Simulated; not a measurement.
# AlGaN2: the cost of one run

Computed with an electronic-structure code (DFT PBE, scalar-relativistic, plane waves, PAW, unless a step's input says otherwise).

## Step 1: Starting point

The structure is trigonal, space group P3m1 (No. 156). Conventional cell: a = 3.172 Å, b = 3.172 Å, c = 5.143 Å, α = 90.00°, β = 90.00°, γ = 120.00°. Al (site symmetry 3m) is surrounded by 4 N at 1.91 to 1.92 Å. Around Ga (site symmetry 3m) lie 4 N at 1.95 to 1.98 Å. N (site symmetry 3m) is surrounded by 3 Al at 1.92 Å and 1 Ga at 1.98 Å. N (site symmetry 3m) has 1 Al at 1.91 Å and 3 Ga at 1.95 Å as nearest neighbours.

Structure file:

```cif
data_structure
_symmetry_space_group_name_H-M 'P3m1'
_symmetry_Int_Tables_number 156
_cell_length_a 3.1721
_cell_length_b 3.1721
_cell_length_c 5.1428
_cell_angle_alpha 90.000
_cell_angle_beta 90.000
_cell_angle_gamma 120.000
_cell_volume 44.82
loop_
_atom_site_label
_atom_site_type_symbol
_atom_site_symmetry_multiplicity
_atom_site_Wyckoff_symbol
_atom_site_fract_x
_atom_site_fract_y
_atom_site_fract_z
_atom_site_occupancy
Al1 Al 1 a 0.00000 0.00000 0.99927 1
Ga1 Ga 1 c 0.66667 0.33333 0.49724 1
N1 N 1 c 0.66667 0.33333 0.11170 1
N2 N 1 a 0.00000 0.00000 0.62818 1
```

It goes back to an entry of the Materials Project, which need not be the stable form.

This cell was relaxed beforehand with the same method: volume 11.20 Å³/atom, gap on the mesh 2.69 eV.

## Step 2: Plan of the line

The energy is mapped over two homogeneous strains (x along [1 0 0], y along [1 2 0], z along [0 0 1] of the conventional cell).

The axes are (1) engineering shear strain xy: 7 values from −8.0 %; (2) normal strain along z: 7 values from −11.0 %.

Nothing else is relaxed (fractional coordinates fixed). Energies count from the relaxed crystal. Points are written as (first, second).

## Step 3: Grid point (−2.7 %, −11.0 %)

File input.yaml:

```yaml
crystal:
  lattice:
    - [3.1721314644, -0.042347955, 0.0]
    - [-1.6227401371, 2.7683204098, 0.0]
    - [0.0, 0.0, 4.5770508039]
  atoms:
    - { symbol: Al, position: [0.0, 0.0, 0.9992699355] }
    - { symbol: Ga, position: [0.6666666667, 0.3333333333, 0.4972431078] }
    - { symbol: "N", position: [0.6666666667, 0.3333333333, 0.1117038913] }
    - { symbol: "N", position: [0.0, 0.0, 0.6281830753] }
basis:
  ecutwfc: 520.0
kpoints:
  mp_grid: { grid: [12, 12, 6] }
hamiltonian:
  xc: pbe
scf:
  occupations: { method: gaussian, width: 0.05 }
output:
  forces: true
  stress: true
  eigenvalues: true
```

Command:

```bash
dft run input.yaml --threads 1 --pin off --max-ram 2048MiB --backend cpu --events-out ev --progress --plain --runs-dir out
```

**Question.** How long does this run take on 1 thread of Arm Neoverse V1, shared host, and how much memory does it need?

About 36 s, with a peak of 0.66 GiB.
